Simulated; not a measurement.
# Ba2CuWO6 (I4/m): the volume at zero pressure, part 2 of 4

Aim: the volume at which the pressure of Ba2CuWO6 (I4/m) vanishes.

DFT PBE+U (U_eff = 4 eV on Cu 3d), scalar-relativistic, plane waves, PAW. Earlier steps stand in the parts before.

## Step 3: The same volume, run 2

Contents of input.yaml:

```yaml
crystal:
  lattice:
    - [-2.7821, 2.7821, 4.31815]
    - [2.7821, -2.7821, 4.31815]
    - [2.7821, 2.7821, -4.31815]
  atoms:
    - { symbol: Ba, position: [0.75, 0.25, 0.5] }
    - { symbol: Ba, position: [0.25, 0.75, 0.5] }
    - { symbol: Cu, position: [0.0, 0.0, 0.0], spin: 1.0 }
    - { symbol: W, position: [0.5, 0.5, 0.0] }
    - { symbol: O, position: [0.238, 0.272, 0.51] }
    - { symbol: O, position: [0.272, 0.762, 0.034] }
    - { symbol: O, position: [0.762, 0.728, 0.49] }
    - { symbol: O, position: [0.728, 0.238, 0.966] }
    - { symbol: O, position: [0.28, 0.28, 0.0] }
    - { symbol: O, position: [0.72, 0.72, 0.0] }
basis:
  ecutwfc: 420
  ecutrho_ratio: 4
kpoints:
  mp_grid: { grid: [6, 6, 6] }
hamiltonian:
  xc: pbe
  hubbard: { sites: [{ species: Cu, l: d, u_eff: 4.0 }] }
scf:
  occupations: { method: gaussian, width: 0.05 }
  lower_state_search: "off"
output:
  forces: true
  stress: true
  eigenvalues: true
  populations: true
  hubbard: { sites: [{ species: Cu, l: d }] }
magnetization:
  spin_polarized: true
checkpoint:
  read: start.run
  write: ck
  compress: false
  write_wavefunctions: false
  write_every: 100000
```

start.run holds the state that an earlier run reached from these same starting moments.

Launch:

```
$ dft run input.yaml --threads 8 --pin off --max-ram 22528MiB --backend cpu --events-out ev --progress --plain --runs-dir out
```

The log of the run:

```text
Warning: RAYON_NUM_THREADS=8 ignored (pool sized by the plan → 8); use --threads N
Ba: projections on atomic orbitals take those of the free atom [Kr 4d10] 5s2 5p6 6s2, of charge +0.00 (hamiltonian.pseudopotentials.projection_atoms); the dataset's partial waves leave at most 9.7e-6 of an orbital's norm unspanned inside its sphere
Cu: projections on atomic orbitals take those of the free atom [Ne] 3s2 3p6 3d10 4s1, of charge +0.00 (hamiltonian.pseudopotentials.projection_atoms); the dataset's partial waves leave at most 2.0e-6 of an orbital's norm unspanned inside its sphere
W: projections on atomic orbitals take those of the free atom [Kr 4d10 4f14] 5s2 5p6 5d4 6s2, of charge +0.00 (hamiltonian.pseudopotentials.projection_atoms); the dataset's partial waves leave at most 6.5e-5 of an orbital's norm unspanned inside its sphere
O: projections on atomic orbitals take those of the free atom [He] 2s2 2p4, of charge +0.00 (hamiltonian.pseudopotentials.projection_atoms); the dataset's partial waves leave at most 1.9e-8 of an orbital's norm unspanned inside its sphere
Engine: dft, x86_64-unknown-linux-gnu
Pseudopotentials: kind: paw
Pseudopotential: Ba, paw, valence charge 10, recommended cutoff 420 eV (normal), Ba.paw
Pseudopotential: Cu, paw, valence charge 19, recommended cutoff 420 eV (normal), Cu.paw
Pseudopotential: W, paw, valence charge 14, recommended cutoff 420 eV (normal), W.paw
Pseudopotential: O, paw, valence charge 6, recommended cutoff 420 eV (normal), O.paw
Functional definition: PBE
  parameter kappa = 0.804
  parameter beta = 0.06672455060314922
  exchange = pbe_x(kappa = kappa, mu = beta*pi^2/3)
  correlation = pbe_c(beta = beta)
Crystal: 10 atoms, lattice volume = 133.691 Å³
Basis set: ecut = 420 eV, 2615 PW (Γ), exchange–correlation on 80×80×80 points (8 copies of the dense FFT grid, shifted against one another)
Bands: 55, of which v1, the nominal top of the filled ones, is band 45 counted from 1 (44 counted from 0)
Symmetry: 8 space group operations
Space group: I4/m (ITA 87), of the structure as read, at distance tolerance 5.1e-5 Å
Magnetic group: BNS 87.75 (UNI 735), of the structure as read, at distance tolerance 5.1e-5 Å
k-points: 36 of 216
Non-local potential: Ba, projectors of the file, l = 0: 3, l = 1: 2, l = 2: 2, l = 3: 2
Non-local potential: Cu, projectors of the file, l = 0: 3, l = 1: 2, l = 2: 3, l = 3: 1
Non-local potential: W, projectors of the file, l = 0: 3, l = 1: 2, l = 2: 2, l = 3: 1
Non-local potential: O, projectors of the file, l = 0: 2, l = 1: 2, l = 2: 1
PAW form: soft (Blöchl's): semilocal exchange-correlation on the pseudo side does not see the compensation charge
PAW one-centre angular grid: Ba, 194 points (default); XC on 64 Gauss nodes
PAW one-centre angular grid: Cu, 590 points (default); XC on 64 Gauss nodes
PAW one-centre angular grid: W, 590 points (default); XC on 64 Gauss nodes
PAW one-centre angular grid: O, 110 points (default); XC on 64 Gauss nodes
Initial density: read from a saved state, or passed on in memory by an earlier SCF of this step, an earlier step, the calling program or the single point that the run made first
Starting moments: Σ|m| = 1 μB on 1 of 10 sites; this step starts from the density that it was given
Initial wavefunctions: pseudopotential atomic-orbital guess
Functional: x = pbe(κ = 0.804, μ = 0.2195149727645171), c = pbe(β = 0.06672455060314922)
iter 1 solved again at ethr=9.39e-8 eV; its pass at ethr=3.10e-3 eV (dr2=8.36e-5 eV) is discarded
SCF iter   1: F=—  HF=-32320.517729 eV  |F-HF|=—  |Δ(HF+E_count)|=         —  Δρ=8.53e-5 (↑8.67e-6 ↓8.53e-5)  dr2=8.60e-6  dr2_m=2.12e-6  M=1.000 μB ∫|m|=1.069 μB  β_m=0.30  ethr=9.39e-8  ⟨swp⟩=3.7  Hψ=30663  notcnv=0
preconditioner: auto → Resta (q_TF=auto, 2.549 Å⁻¹)  ε∞=5.2  [insulator: Δε(μ)=0.644 eV  Ē_g=13.330 eV  σ=0.050 eV  W_gap=1.00  n_scr=34 (ndim 8)  ℏωp=27.4 eV  f_vac=0.000  D(μ)=0.00/eV (n_scr^D=0)  ε∞_Penn≈5.2]
spin=Collinear: Resta preconditioning applied to the charge; magnetization (m = ρ↑ − ρ↓) channel mixes plain (no charge-response kernel on spin).
SCF iter   2: F=—  HF=-32320.517728 eV  |F-HF|=—  |Δ(HF+E_count)|=   7.00e-7  Δρ=3.10e-5 (↑1.65e-5 ↓3.10e-5)  dr2=7.45e-7  dr2_m=5.86e-7  M=1.000 μB ∫|m|=1.069 μB  β_m=0.38  ethr=9.67e-9  ⟨swp⟩=2.0  Hψ=6893  notcnv=0
SCF iter   3: F=—  HF=-32320.517729 eV  |F-HF|=—  |Δ(HF+E_count)|=   1.42e-7  Δρ=2.87e-5 (↑6.33e-6 ↓2.87e-5)  dr2=8.94e-7  dr2_m=3.27e-7  M=1.000 μB ∫|m|=1.069 μB  β_m=0.47  ethr=1.12e-10  ⟨swp⟩=8.9  Hψ=19569  notcnv=0
SCF iter   4: F=-32320.517729 eV  HF=-32320.517729 eV  |F-HF|=7.83e-9  |Δ(HF+E_count)|=   5.09e-8  Δρ=3.03e-6 (↑3.03e-6 ↓2.94e-6)  dr2=2.67e-8  dr2_m=1.16e-9  M=1.000 μB ∫|m|=1.069 μB  ethr=1.12e-10  ⟨swp⟩=3.5  Hψ=15375  notcnv=0
SCF 1 converged in 4 iterations: F = -32320.517729 eV  dr2 = 2.67e-8
SCF converged after 4 iterations
Magnetization: 1.0000 μB (45.0000 up, 44.0000 down)
Absolute magnetization: 1.0538 μB (∫|ρ↑−ρ↓|, with the PAW one-centre terms)
Spin contamination: 0.0010 ħ² per cell (⟨S²⟩ above its minimum at these occupations)
Per-site moments (μB) at R_I (Å): [(-0.001022022403987211, 1.1525819513429654), (-0.0010220224039873232, 1.1525819513429654), (0.6765770251444402, 0.8295543090703343), (0.014051858510581697, 0.7837442249999999), (0.07137327231587169, 0.7971696365307683), (0.07137327231587168, 0.7971696365307684), (0.07137327231587155, 0.7971696365307683), (0.07137327231587172, 0.7971696365307684), (0.00024662205959330685, 0.7837442249999999), (0.00024662205959331173, 0.7837442250000001)]
Free energy (F): -32320.517729 eV
Harris-Foulkes:  -32320.517729 eV  (|F-HF|=7.83e-9)
Internal energy: -32320.517729 eV  (E = F + TS)
E sigma→0 (E₀):  -32320.517729 eV
Fermi energy:    10.925751 eV
--- Per-component energies (eV) ---
  E_band       = -625.809058
  E_kinetic    = 2139.301019
  E_local      = -9111.404846  (includes V_loc(G=0)·N_el)
  E_nonlocal   = 789.247214
  E_hartree    = 3812.504935
  E_xc         = -1138.691642
  E_vxc        = -1194.818656  (∫ρ·V_xc dr)
  E_hubbard    = 0.568080  (on-site DFT+U / exact-exchange correction)
  E_vhub       = -17.480002  (the Hubbard potential's part of the band-sum identity)
  E_paw        = -21621.753853  (= ΣΔE_a)
  E_vpaw       = -855.678244  (= ΣTr[D̂ρ^β])
  E_aug_tail   = 0.014860  (compensation charges beyond the density's cutoff)
  E_ewald      = -7190.303494
  E_smearing   = -0.000000  (= −TS)
  E_closure    = 0.000000  (closes the sum)
  Σ components = -32320.517729   (vs F -32320.517729, Δ=0.00e0)
--- Forces (eV/Å), atoms counted from 1 ---
  atom   1  Ba    -0.00000000     0.00000000     0.00000000
  atom   2  Ba     0.00000000    -0.00000000     0.00000000
  atom   3  Cu     0.00000000    -0.00000000     0.00000000
  atom   4  W      0.00000000     0.00000000    -0.00000000
  atom   5  O     -0.18427630    -0.13616808     0.00000000
  atom   6  O      0.13616808    -0.18427630    -0.00000000
  atom   7  O      0.18427630     0.13616808     0.00000000
  atom   8  O     -0.13616808     0.18427630    -0.00000000
  atom   9  O      0.00000000    -0.00000000    -0.52970390
  atom  10  O      0.00000000    -0.00000000     0.52970390
  max |Σ_I F_I| component: 5.55e-17 eV/Å
--- Stress (GPa, compression-positive) ---
        4.524172      -0.000026       0.000000
        0.000026       4.524172      -0.000000
        0.000000       0.000000       6.645716
  P = ⅓ Tr σ = 5.2314 GPa (52.314 kbar)
--- Band table (eV; the first three rows and the last of 72) ---
  k-point 0 ↑: bands = ["-101.6620", "-63.8822", "-59.4701", "-59.4701", "-58.0870", "-28.1711", "-28.1711", "-28.1448", "-14.5154", "-14.2784", "-7.0502", "-6.3869", "-6.2792", "-5.8452", "-5.8452", "-5.5288", "-0.4462", "-0.4462", "-0.0994", "0.1991", "0.4144", "0.4144", "4.0930", "4.4877", "5.7182", "5.9038", "6.5057", "6.5057", "7.4711", "7.4711", "7.4726", "7.5903", "7.5903", "8.0267", "8.2318", "8.2811", "9.0783", "9.2125", "9.2125", "9.8454", "9.8454", "10.0058", "10.1837", "10.1837", "10.3345", "13.7727", "14.0173", "14.0173", "14.9997", "16.0617", "16.4014", "16.8281", "16.8281", "16.9658", "18.8077"]
[... 3 lines left out ...]
Occupation matrices written to <dir>
--- Löwdin populations: 10 sites ---
  site symbol       q [e]    m [muB]
     0     Ba      8.2411    -0.0008
     1     Ba      8.2411    -0.0008
     2     Cu     17.8416     0.6222
     3      W     12.3305     0.0147
     4      O      6.9084     0.0891
     5      O      6.9084     0.0891
     6      O      6.9084     0.0891
     7      O      6.9084     0.0891
     8      O      6.9439     0.0008
     9      O      6.9439     0.0008
  spilling = 0.009264 (of n_electrons = 89.000000)
--- Occupation matrices: 1 shell (run DFT+U table (all-electron-ortho-atomic); ε = 3.07e-3) ---
  Cu2 d_3D: site group C4h (4/m)
  Cu2 d_3D up     Tr n = 4.9695  λ = 0.990 0.991 0.995 0.997 0.997  [2× z2 0.50 Ag(0.50) | 3× xz 0.33 Eg(0.67)]
  Cu2 d_3D dn     Tr n = 4.3386  λ = 0.362 0.989 0.995 0.996 0.996  [xy 0.99 Bg(1.00) | z2 1.00 Ag(1.00) | 3× xz 0.33 Eg(0.67)]
  Tr n, λ and their labels are of the run-group-symmetrised matrices; stabiliser: 8 of 16 elements of G0×{1,Θ} (closed), max defect 2.3e-15 at τ = 6.5e-4
```

It took 7.7 s on 8 threads of AMD EPYC 7R43 (Zen 3), shared host; peak memory 1.1 GiB.

Read off: volume 13.369 Å³/atom, pressure 5.23 GPa, mesh gap 0.64 eV, moments in the atoms' spheres Cu 0.68; O 0.07 μB.

(Part 2 of 4 ends here.)
